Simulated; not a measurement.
# YbMn2Sb2 (P-3m1): equation of state, part 3 of 4

How stiff is YbMn2Sb2 (P-3m1)? Energies and pressures are computed at volumes on both sides of the relaxed cell and fitted.

DFT PBE+U (U_eff = 6 eV on Yb 4f), scalar-relativistic, plane waves, PAW. The steps go on from the part before.

### Step 4. At 0.960 of the relaxed volume

Input file input.yaml:

```yaml
crystal:
  lattice:
    - [4.3039540309, 0.0, 0.0]
    - [-2.1519770154, 3.7273335275, 0.0]
    - [0.0, 0.0, 7.6575741359]
  atoms:
    - { symbol: Yb, position: [0.0, 0.0, 0.0] }
    - { symbol: Mn, position: [0.3333333333, 0.6666666667, 0.6088148236], spin: 3.94 }
    - { symbol: Mn, position: [0.6666666667, 0.3333333333, 0.3911851764], spin: 3.94 }
    - { symbol: Sb, position: [0.3333333333, 0.6666666667, 0.2581986827] }
    - { symbol: Sb, position: [0.6666666667, 0.3333333333, 0.7418013173] }
basis:
  ecutwfc: 300
  ecutrho_ratio: 4
kpoints:
  mp_grid: { grid: [4, 4, 2] }
hamiltonian:
  xc: pbe
  hubbard:
    sites:
      - { species: Yb, l: f, u_eff: 6.0, starting_ns: start.occupation_matrices }
    ns_hold: { iters: 6 }
scf:
  occupations: { method: gaussian, width: 0.05 }
  lower_state_search: "off"
output:
  forces: true
  stress: true
  eigenvalues: true
  populations: true
magnetization:
  spin_polarized: true
relax:
  f_tol: 0.01
  max_steps: 40
  cell: { stress_tol: 0.1, fix: [volume] }
```


Run with:

```sh
$ dft run input.yaml --threads 2 --pin off --max-ram 5120MiB --backend cpu --events-out ev --progress --plain --runs-dir out
```

Standard output:

```text
Warning: basis.ecutwfc = 300 eV is below the records' recommended 420 eV, and the density's cutoff is lower with it unless basis.ecutrho_ratio is high enough to keep the records' density cutoff: compare with a run at a higher cutoff
Warning: basis.ecutrho_ratio = 4 (ecutrho = 1200 eV) is below the records' recommended 1680 eV
Warning: RAYON_NUM_THREADS=2 ignored (pool sized by the plan → 2); use --threads N
Yb: projections on atomic orbitals take those of the free atom [Kr 4d10] 4f14 5s2 5p6 5d0 6s2, of charge +0.00 (hamiltonian.pseudopotentials.projection_atoms); the dataset's partial waves leave at most 1.5e-4 of an orbital's norm unspanned inside its sphere
Mn: projections on atomic orbitals take those of the free atom [Ne] 3s2 3p6 3d5 4s2, of charge +0.00 (hamiltonian.pseudopotentials.projection_atoms); the dataset's partial waves leave at most 9.0e-7 of an orbital's norm unspanned inside its sphere
Sb: projections on atomic orbitals take those of the free atom [Kr] 4d10 5s2 5p3, of charge +0.00 (hamiltonian.pseudopotentials.projection_atoms); the dataset's partial waves leave at most 3.6e-6 of an orbital's norm unspanned inside its sphere
hamiltonian.hubbard.sites[].starting_ns: atoms 0 take their starting occupation matrices from start.occupation_matrices, whose run converged (SHA-256 )
Engine: dft, aarch64-unknown-linux-gnu
Pseudopotentials: kind: paw
Pseudopotential: Yb, paw, valence charge 24, recommended cutoff 420 eV (normal), Yb.paw
Pseudopotential: Mn, paw, valence charge 15, recommended cutoff 420 eV (normal), Mn.paw
Pseudopotential: Sb, paw, valence charge 15, recommended cutoff 420 eV (normal), Sb.paw
Functional definition: PBE
  parameter kappa = 0.804
  parameter beta = 0.06672455060314922
  exchange = pbe_x(kappa = kappa, mu = beta*pi^2/3)
  correlation = pbe_c(beta = beta)
Crystal: 5 atoms, lattice volume = 122.845 Å³
Basis set: ecut = 300 eV, 1449 PW (Γ), exchange–correlation on 50×50×90 points (8 copies of the dense FFT grid, shifted against one another)
Bands: 56, of which v1, the nominal top of the filled ones, is band 42 counted from 1 (41 counted from 0)
Symmetry: 12 space group operations
Space group: P-3m1 (ITA 164), of the structure as read, at distance tolerance 5.0e-5 Å
Magnetic group: BNS 164.85 (UNI 1315), of the structure as read, at distance tolerance 5.0e-5 Å
k-points: 8 of 32
Non-local potential: Yb, projectors of the file, l = 0: 3, l = 1: 2, l = 2: 2, l = 3: 3
Non-local potential: Mn, projectors of the file, l = 0: 3, l = 1: 2, l = 2: 3, l = 3: 1
Non-local potential: Sb, projectors of the file, l = 0: 2, l = 1: 2, l = 2: 2, l = 3: 2
PAW form: soft (Blöchl's): semilocal exchange-correlation on the pseudo side does not see the compensation charge
PAW one-centre angular grid: Yb, 590 points (default); XC on 64 Gauss nodes
PAW one-centre angular grid: Mn, 590 points (default); XC on 64 Gauss nodes
PAW one-centre angular grid: Sb, 590 points (default); XC on 64 Gauss nodes
Initial density: superposition of atomic densities (chi_scale 0.1, normalization cell)
Starting moments: Σ|m| = 7.88 μB on 2 of 5 sites
Initial wavefunctions: pseudopotential atomic-orbital guess
Functional: x = pbe(κ = 0.804, μ = 0.2195149727645171), c = pbe(β = 0.06672455060314922)
SCF iter   1: F=—  HF=-34561.722263 eV  |F-HF|=—  |Δ(HF+E_count)|=         —  Δρ=5.10e-2 (↑1.99e-2 ↓5.10e-2)  dr2=7.70e0  dr2_m=5.09e-1  M=6.791 μB ∫|m|=7.196 μB  β_m=0.30  ethr=3.10e-3  ⟨swp⟩=6.0  Hψ=3302  notcnv=0
preconditioner: auto → Kerker (q_TF=auto, 2.561 Å⁻¹)  [metal: Δε(μ)=0.018 eV  Ē_g=9.330 eV  σ=0.050 eV  W_gap=0.20  n_scr=36 (ndim 8)  ℏωp=22.7 eV  f_vac=0.001  D(μ)=13.17/eV (n_scr^D=160)]
spin=Collinear: Kerker preconditioning applied to the charge; magnetization (m = ρ↑ − ρ↓) channel mixes plain (no charge-response kernel on spin).
SCF iter   2: F=—  HF=-34561.445645 eV  |F-HF|=—  |Δ(HF+E_count)|=   2.77e-1  Δρ=1.52e-2 (↑1.52e-2 ↓1.48e-2)  dr2=8.30e-1  dr2_m=1.53e-1  M=7.386 μB ∫|m|=7.662 μB  β_m=1.00  ethr=3.10e-3  ⟨swp⟩=2.1  Hψ=1390  notcnv=0  defer=103
SCF iter   3: F=—  HF=-34561.697984 eV  |F-HF|=—  |Δ(HF+E_count)|=   2.52e-1  Δρ=7.65e-3 (↑7.65e-3 ↓7.35e-3)  dr2=5.70e-1  dr2_m=3.79e-3  M=7.409 μB ∫|m|=7.793 μB  β_m=1.00  ethr=9.88e-4  ⟨swp⟩=2.1  Hψ=1138  notcnv=0  defer=103
SCF iter   4: F=—  HF=-34561.609788 eV  |F-HF|=—  |Δ(HF+E_count)|=   8.82e-2  Δρ=4.69e-3 (↑4.69e-3 ↓4.56e-3)  dr2=3.75e-2  dr2_m=1.54e-2  M=7.560 μB ∫|m|=7.962 μB  β_m=1.00  ethr=6.78e-4  ⟨swp⟩=2.4  Hψ=1386  notcnv=0  defer=103
SCF iter   5: F=—  HF=-34561.603119 eV  |F-HF|=—  |Δ(HF+E_count)|=   6.67e-3  Δρ=2.87e-3 (↑2.87e-3 ↓2.49e-3)  dr2=4.04e-2  dr2_m=3.69e-4  M=7.562 μB ∫|m|=7.985 μB  β_m=1.00  ethr=4.47e-5  ⟨swp⟩=2.5  Hψ=1618  notcnv=0  defer=103
SCF iter   6: F=—  HF=-34561.615964 eV  |F-HF|=—  |Δ(HF+E_count)|=   1.28e-2  Δρ=1.15e-3 (↑1.02e-3 ↓1.15e-3)  dr2=6.20e-3  dr2_m=2.48e-5  M=7.558 μB ∫|m|=7.981 μB  β_m=0.30  ethr=4.47e-5  ⟨swp⟩=2.0  Hψ=1598  notcnv=0  defer=103
Mixer restart at iter 6: flushing history
spin-set hold released at iteration 6 (site moments contracting): the magnetisation degrees of freedom join the quasi-Newton model from the next iteration; the mixer history was flushed
SCF iter   7: F=—  HF=-34561.619807 eV  |F-HF|=—  |Δ(HF+E_count)|=   3.84e-3  Δρ=7.07e-4 (↑5.91e-4 ↓7.07e-4)  dr2=2.64e-3  dr2_m=3.35e-5  M=7.558 μB ∫|m|=7.981 μB  β_m=0.30  ethr=7.38e-6  ⟨swp⟩=1.3  Hψ=930  notcnv=0  defer=100
Mixer restart at iter 7: flushing history
SCF iter   8: F=—  HF=-34561.624064 eV  |F-HF|=—  |Δ(HF+E_count)|=         —  Δρ=4.11e-4 (↑2.75e-4 ↓4.11e-4)  dr2=8.91e-4  dr2_m=5.22e-5  M=7.558 μB ∫|m|=7.978 μB  β_m=0.30  ethr=3.14e-6  ⟨swp⟩=2.0  Hψ=1471  notcnv=0  defer=100
SCF iter   9: F=—  HF=-34561.624103 eV  |F-HF|=—  |Δ(HF+E_count)|=   3.90e-5  Δρ=2.86e-4 (↑2.49e-4 ↓2.86e-4)  dr2=4.25e-4  dr2_m=3.12e-5  M=7.558 μB ∫|m|=7.979 μB  β_m=0.50  ethr=1.06e-6  ⟨swp⟩=2.0  Hψ=897  notcnv=0  defer=100
SCF iter  10: F=—  HF=-34561.624288 eV  |F-HF|=—  |Δ(HF+E_count)|=   1.85e-4  Δρ=2.17e-4 (↑1.47e-4 ↓2.17e-4)  dr2=3.00e-4  dr2_m=6.98e-6  M=7.558 μB ∫|m|=7.978 μB  β_m=0.46  ethr=5.06e-7  ⟨swp⟩=2.0  Hψ=1009  notcnv=0  defer=100
SCF iter  11: F=—  HF=-34561.624308 eV  |F-HF|=—  |Δ(HF+E_count)|=   1.96e-5  Δρ=9.17e-5 (↑7.85e-5 ↓9.17e-5)  dr2=4.28e-5  dr2_m=3.14e-7  M=7.559 μB ∫|m|=7.978 μB  β_m=0.71  ethr=3.57e-7  ⟨swp⟩=2.0  Hψ=1430  notcnv=0  defer=100
SCF iter  12: F=—  HF=-34561.624313 eV  |F-HF|=—  |Δ(HF+E_count)|=   5.09e-6  Δρ=2.74e-5 (↑2.49e-5 ↓2.74e-5)  dr2=5.24e-6  dr2_m=9.97e-8  M=7.559 μB ∫|m|=7.979 μB  β_m=0.86  ethr=5.10e-8  ⟨swp⟩=2.0  Hψ=1411  notcnv=0  defer=100
SCF iter  13: F=—  HF=-34561.624316 eV  |F-HF|=—  |Δ(HF+E_count)|=   3.11e-6  Δρ=1.50e-5 (↑1.44e-5 ↓1.50e-5)  dr2=1.27e-6  dr2_m=1.23e-8  M=7.559 μB ∫|m|=7.979 μB  β_m=0.93  ethr=6.24e-9  ⟨swp⟩=2.0  Hψ=1426  notcnv=0  defer=100
SCF iter  14: F=—  HF=-34561.624317 eV  |F-HF|=—  |Δ(HF+E_count)|=   2.77e-7  Δρ=1.11e-5 (↑1.11e-5 ↓7.58e-6)  dr2=3.61e-7  dr2_m=6.58e-9  M=7.559 μB ∫|m|=7.979 μB  β_m=0.82  ethr=1.52e-9  ⟨swp⟩=2.0  Hψ=1433  notcnv=0  defer=100
SCF iter  15: F=—  HF=-34561.624317 eV  |F-HF|=—  |Δ(HF+E_count)|=   8.21e-9  Δρ=7.07e-6 (↑5.87e-6 ↓7.07e-6)  dr2=3.72e-7  dr2_m=1.65e-9  M=7.559 μB ∫|m|=7.979 μB  β_m=0.74  ethr=4.29e-10  ⟨swp⟩=2.0  Hψ=1415  notcnv=0  defer=100
SCF iter  16: F=—  HF=-34561.624316 eV  |F-HF|=—  |Δ(HF+E_count)|=   1.39e-8  Δρ=3.42e-6 (↑3.42e-6 ↓3.31e-6)  dr2=1.24e-7  dr2_m=2.87e-10  M=7.559 μB ∫|m|=7.979 μB  β_m=0.70  ethr=4.29e-10  ⟨swp⟩=1.1  Hψ=807  notcnv=0  defer=100
SCF iter  17: F=-34561.624316 eV  HF=-34561.624316 eV  |F-HF|=1.33e-8  |Δ(HF+E_count)|=   6.91e-9  Δρ=1.57e-6 (↑1.57e-6 ↓8.24e-7)  dr2=1.66e-8  dr2_m=2.22e-10  M=7.559 μB ∫|m|=7.979 μB  ethr=1.19e-10  ⟨swp⟩=9.6  Hψ=3045  notcnv=0
SCF 1 converged in 17 iterations: F = -34561.624316 eV  dr2 = 1.66e-8
relax step   1: F+E_penalty+E_count = -34561.62431648 eV  Δ(F+E_penalty+E_count) = +0.000e0 eV  max|allowed force component| = 8.963e-2 eV/Å  Δτ_max = 0.0000 Å  P = +1.570 GPa  Ω = 122.845 Å³  fix = [volume]  reactions: volume +1.570 GPa  (17 SCF iters, dr2 threshold 1.00e-7 eV, accepted)
[... 14 lines left out ...]
relax step   2: F+E_penalty+E_count = -34561.62502722 eV  Δ(F+E_penalty+E_count) = -7.107e-4 eV  max|allowed force component| = 4.794e-2 eV/Å  Δτ_max = 0.0157 Å  P = +1.424 GPa  Ω = 122.845 Å³  energy of the carried Pulay correction = +5.313e-13 eV  fix = [volume]  reactions: volume +1.424 GPa  (7 SCF iters, dr2 threshold 5.00e-7 eV, accepted)
[... 14 lines left out ...]
relax step   3: F+E_penalty+E_count = -34561.62531124 eV  Δ(F+E_penalty+E_count) = -2.840e-4 eV  max|allowed force component| = 3.173e-4 eV/Å  Δτ_max = 0.0056 Å  P = +1.467 GPa  Ω = 122.845 Å³  energy of the carried Pulay correction = -2.806e-15 eV  fix = [volume]  reactions: volume +1.467 GPa  (9 SCF iters, dr2 threshold 1.44e-7 eV, accepted)
[... 17 lines left out ...]
relax step   4: F+E_penalty+E_count = -34561.62537598 eV  Δ(F+E_penalty+E_count) = -6.474e-5 eV  max|allowed force component| = 9.795e-4 eV/Å  Δτ_max = 0.0000 Å  P = +1.452 GPa  Ω = 122.845 Å³  fix = [volume]  reactions: volume +1.452 GPa  stress off target by 1.05e-2 GPa on what of the cell is left free  SCF on the basis re-selected at this cell (its energy is not comparable with the rows above)  (11 SCF iters)
basis re-selected at this cell: Δ(F+E_penalty+E_count) = -6.474e-5 eV, ΔP = -0.015 GPa vs the last step (what re-selecting the basis moved, of the pressure what is left beyond the Pulay correction that the steps carried, after the strain that the cell walked since its last selection, with what the two solves' SCF thresholds leave and, on support functions, any second-order correction that the steps lacked; it is no measure of the basis error at this ecutwfc). This SCF's stress stands 1.05e-2 GPa from its target on what of the cell is left free (relax.cell.stress_tol is 1.00e-1 GPa) and its largest allowed force component is 9.79e-4 eV/Å (relax.f_tol is 1.00e-2 eV/Å): within both
SCF converged after 11 iterations
Magnetization: 7.5620 μB (45.7810 up, 38.2190 down)
Absolute magnetization: 8.0038 μB (∫|ρ↑−ρ↓|, with the PAW one-centre terms)
Spin contamination: 0.2594 ħ² per cell (⟨S²⟩ above its minimum at these occupations)
Per-site moments (μB) at R_I (Å): [(0.029737346167679295, 1.3074025271876513), (3.5623719971901484, 1.1092689682119645), (3.5623719971901493, 1.1092689682119645), (-0.06044631820812376, 1.1092689682119645), (-0.06044631820812424, 1.1092689682119645)]
Free energy (F): -34561.625376 eV
Harris-Foulkes:  -34561.625376 eV  (|F-HF|=2.18e-11)
Internal energy: -34561.612178 eV  (E = F + TS)
E sigma→0 (E₀):  -34561.618777 eV
Entropy (-TS):   -0.013198 eV (-2.640 meV/atom)
Fermi energy:    11.251597 eV
--- Per-component energies (eV) ---
  E_band       = -875.349424
  E_kinetic    = 1376.133508
  E_local      = -13932.992394  (includes V_loc(G=0)·N_el)
  E_nonlocal   = 1795.375656
  E_hartree    = 6065.177689
  E_xc         = -663.584619
  E_vxc        = -681.780935  (∫ρ·V_xc dr)
  E_hubbard    = 0.128912  (on-site DFT+U / exact-exchange correction)
  E_vhub       = -41.612754  (the Hubbard potential's part of the band-sum identity)
  E_paw        = -19133.642850  (= ΣΔE_a)
  E_vpaw       = -1520.827841  (= ΣTr[D̂ρ^β])
  E_aug_tail   = -0.000013  (compensation charges beyond the density's cutoff)
  E_ewald      = -10068.208069
  E_smearing   = -0.013198  (= −TS)
  E_closure    = -0.000000  (closes the sum)
  Σ components = -34561.625376   (vs F -34561.625376, Δ=0.00e0)
--- Specified on-site occupations, and those of the state reported ---
  electrons in the specified blocks: 13.9602 specified, 13.9569 found
  site 0 (l=f) ↓: largest change of an orbital's occupation 0.0004; electrons 6.9799 specified, 6.9779 found; spectral distance 0.0008
  site 0 (l=f) ↑: largest change of an orbital's occupation 0.0003; electrons 6.9803 specified, 6.9789 found; spectral distance 0.0006
--- Forces (eV/Å), atoms counted from 1 ---
  atom   1  Yb     0.00000000     0.00000000     0.00000000
  atom   2  Mn     0.00000000     0.00000000     0.00001573
  atom   3  Mn    -0.00000000    -0.00000000    -0.00001573
  atom   4  Sb     0.00000000     0.00000000    -0.00097948
  atom   5  Sb    -0.00000000    -0.00000000     0.00097948
  max |Σ_I F_I| component: 1.16e-17 eV/Å
--- Stress (GPa, compression-positive) ---
        1.446393       0.000000      -0.000000
        0.000000       1.446393       0.000000
       -0.000000       0.000000       1.462192
  P = ⅓ Tr σ = 1.4517 GPa (14.517 kbar)
--- Band table (eV; the first three rows and the last of 16) ---
  k-point 0 ↑: bands = ["-69.8139", "-69.8074", "-39.1972", "-38.6099", "-38.6099", "-38.5871", "-38.5871", "-38.4734", "-38.4523", "-17.3031", "-17.3031", "-17.3008", "-17.3008", "-17.2823", "-17.2818", "-17.2684", "-17.2684", "-17.2659", "-17.2659", "-11.7680", "-11.7188", "-11.7188", "0.6101", "1.7284", "6.1528", "7.6980", "7.7762", "7.7762", "7.9588", "7.9588", "8.8041", "8.8041", "9.1739", "9.2269", "9.2269", "9.2464", "9.3296", "9.3296", "9.3299", "9.3674", "9.4749", "9.4749", "11.4635", "11.4635", "12.3983", "12.7524", "13.1060", "13.1060", "14.1097", "14.4643", "14.4643", "14.5384", "15.2452", "15.2452", "16.7445", "16.7445"]
[... 3 lines left out ...]
Occupation matrices written to <dir>
--- Relaxed structure (3 steps of the walk, 3 accepted, 1 SCFs on fresh bases) ---
  F+E_penalty+E_count = -34561.62537598 eV   max|allowed force component| = 9.795e-4 eV/Å   (the final SCF, on the basis selected at the relaxed cell)
  cell:  # Å, volume = 122.8449 Å³
    - [4.301616121772175, -2.8851705049635077e-11, 7.496926469052019e-20]
    - [-2.150808060861101, 3.7253088387978246, -1.499385293810387e-19]
    - [1.333849521049136e-19, -2.310295140144268e-19, 7.665900112497481]
  atoms:
    - { symbol: Yb, position: [-9.375068346001669e-36, -2.5835224164688076e-35, -9.0614779312113e-20] }
    - { symbol: Mn, position: [0.3333333333333333, 0.6666666666666667, 0.6086047395969908] }
    - { symbol: Mn, position: [0.6666666666666666, 0.3333333333333334, 0.39139526040300926] }
    - { symbol: Sb, position: [0.3333333333333333, 0.6666666666666667, 0.25687008157930175] }
    - { symbol: Sb, position: [0.6666666666666666, 0.3333333333333334, 0.7431299184206983] }
--- Löwdin populations: 5 sites ---
  site symbol       q [e]    m [muB]
     0     Yb     24.1921     0.1164
     1     Mn     14.2985     3.8031
     2     Mn     14.2985     3.8031
     3     Sb     15.4072    -0.0982
     4     Sb     15.4072    -0.0982
  spilling = 0.004718 (of n_electrons = 84.000000)
```

Run time: 14 s. Hardware: 2 threads of Arm Neoverse V1, shared host; peak memory 0.45 GiB.

Relaxation path:

| step | energy from step 1 (meV/atom) | largest force component (eV/Å) | pressure (GPa) | volume (Å³/atom) |
| --- | --- | --- | --- | --- |
| 1 | 0.0 | 0.090 | 1.57 | 24.569 |
| 2 | -0.1 | 0.048 | 1.42 | 24.569 |
| 3 | -0.2 | 0.000 | 1.47 | 24.569 |
| 4 | -0.2 | 0.001 | 1.45 | 24.569 |

Step 1 is the start. Step 4 repeats the geometry before it on a plane-wave basis chosen anew for the final cell, which leaves the energy as it was.

In short: volume 24.569 Å³/atom, pressure 1.45 GPa, metallic, moments in the atoms' spheres Mn 3.56; Sb -0.06 μB.

[end of part 3 of 4]
